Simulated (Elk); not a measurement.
# LiF: the cost of one run

Method: DFT TB-mBJ, all-electron APW+lo, scalar-relativistic unless said, in Elk 11.2.3 (patched build).

### Step 1. The structure to begin with

Symmetry: Fm-3m, No. 225, cubic system. The conventional cell has a = 4.028 Å, b = 4.028 Å, c = 4.028 Å, α = 90.00°, β = 90.00°, γ = 90.00°. Li (site symmetry m-3m) is surrounded by 6 F at 2.01 Å. F (site symmetry m-3m) has 6 Li at 2.01 Å as nearest neighbours.

Coordinates:

```cif
data_structure
_symmetry_space_group_name_H-M 'Fm-3m'
_symmetry_Int_Tables_number 225
_cell_length_a 4.0280
_cell_length_b 4.0280
_cell_length_c 4.0280
_cell_angle_alpha 90.000
_cell_angle_beta 90.000
_cell_angle_gamma 90.000
_cell_volume 65.35
loop_
_atom_site_label
_atom_site_type_symbol
_atom_site_symmetry_multiplicity
_atom_site_Wyckoff_symbol
_atom_site_fract_x
_atom_site_fract_y
_atom_site_fract_z
_atom_site_occupancy
Li1 Li 4 a 0.00000 0.00000 0.00000 1
F1 F 4 b 0.50000 0.00000 0.00000 1
```

Cartesian axes are those of the input's lattice vectors. The structure comes from a database.

### Step 2. TB-mBJ in place of PBEsol, ground state, Elk

Contents of elk.in:

```
tasks
  0

xctype
  100 208 12

rgkmax
  7.5

gmaxvr
  14.0

lmaxapw
  9

lmaxo
  7

lmaxi
  2

nrmtscf
  1.5

lradstp
  4

nempty
  5

epspot
  0.6

epsengy
  1e-07

maxscl
  120

swidth
  0.001

mixtype
  1

beta0
  0.15

sppath
  './'

avec
  0.00000000000 3.80590841500 3.80590841500
  3.80590841500 0.00000000000 3.80590841500
  3.80590841500 3.80590841500 0.00000000000

atoms
  2
  'Li.in'
  1
  0.000000000000 0.000000000000 0.000000000000   0.000 0.000 0.000
  'F.in'
  1
  0.500000000000 0.500000000000 0.500000000000   0.000 0.000 0.000

ngridk
  10 10 10
```

The species files are Elk's own, with muffin-tin radii of Li 1.65, F 1.83 bohr.

Run with:

```console
> OMP_NUM_THREADS=1 elk
```

What time and memory should one allow on 1 thread of AMD EPYC 7R43 (Zen 3), shared host?

About 31 s, with a peak of 0.05 GiB.
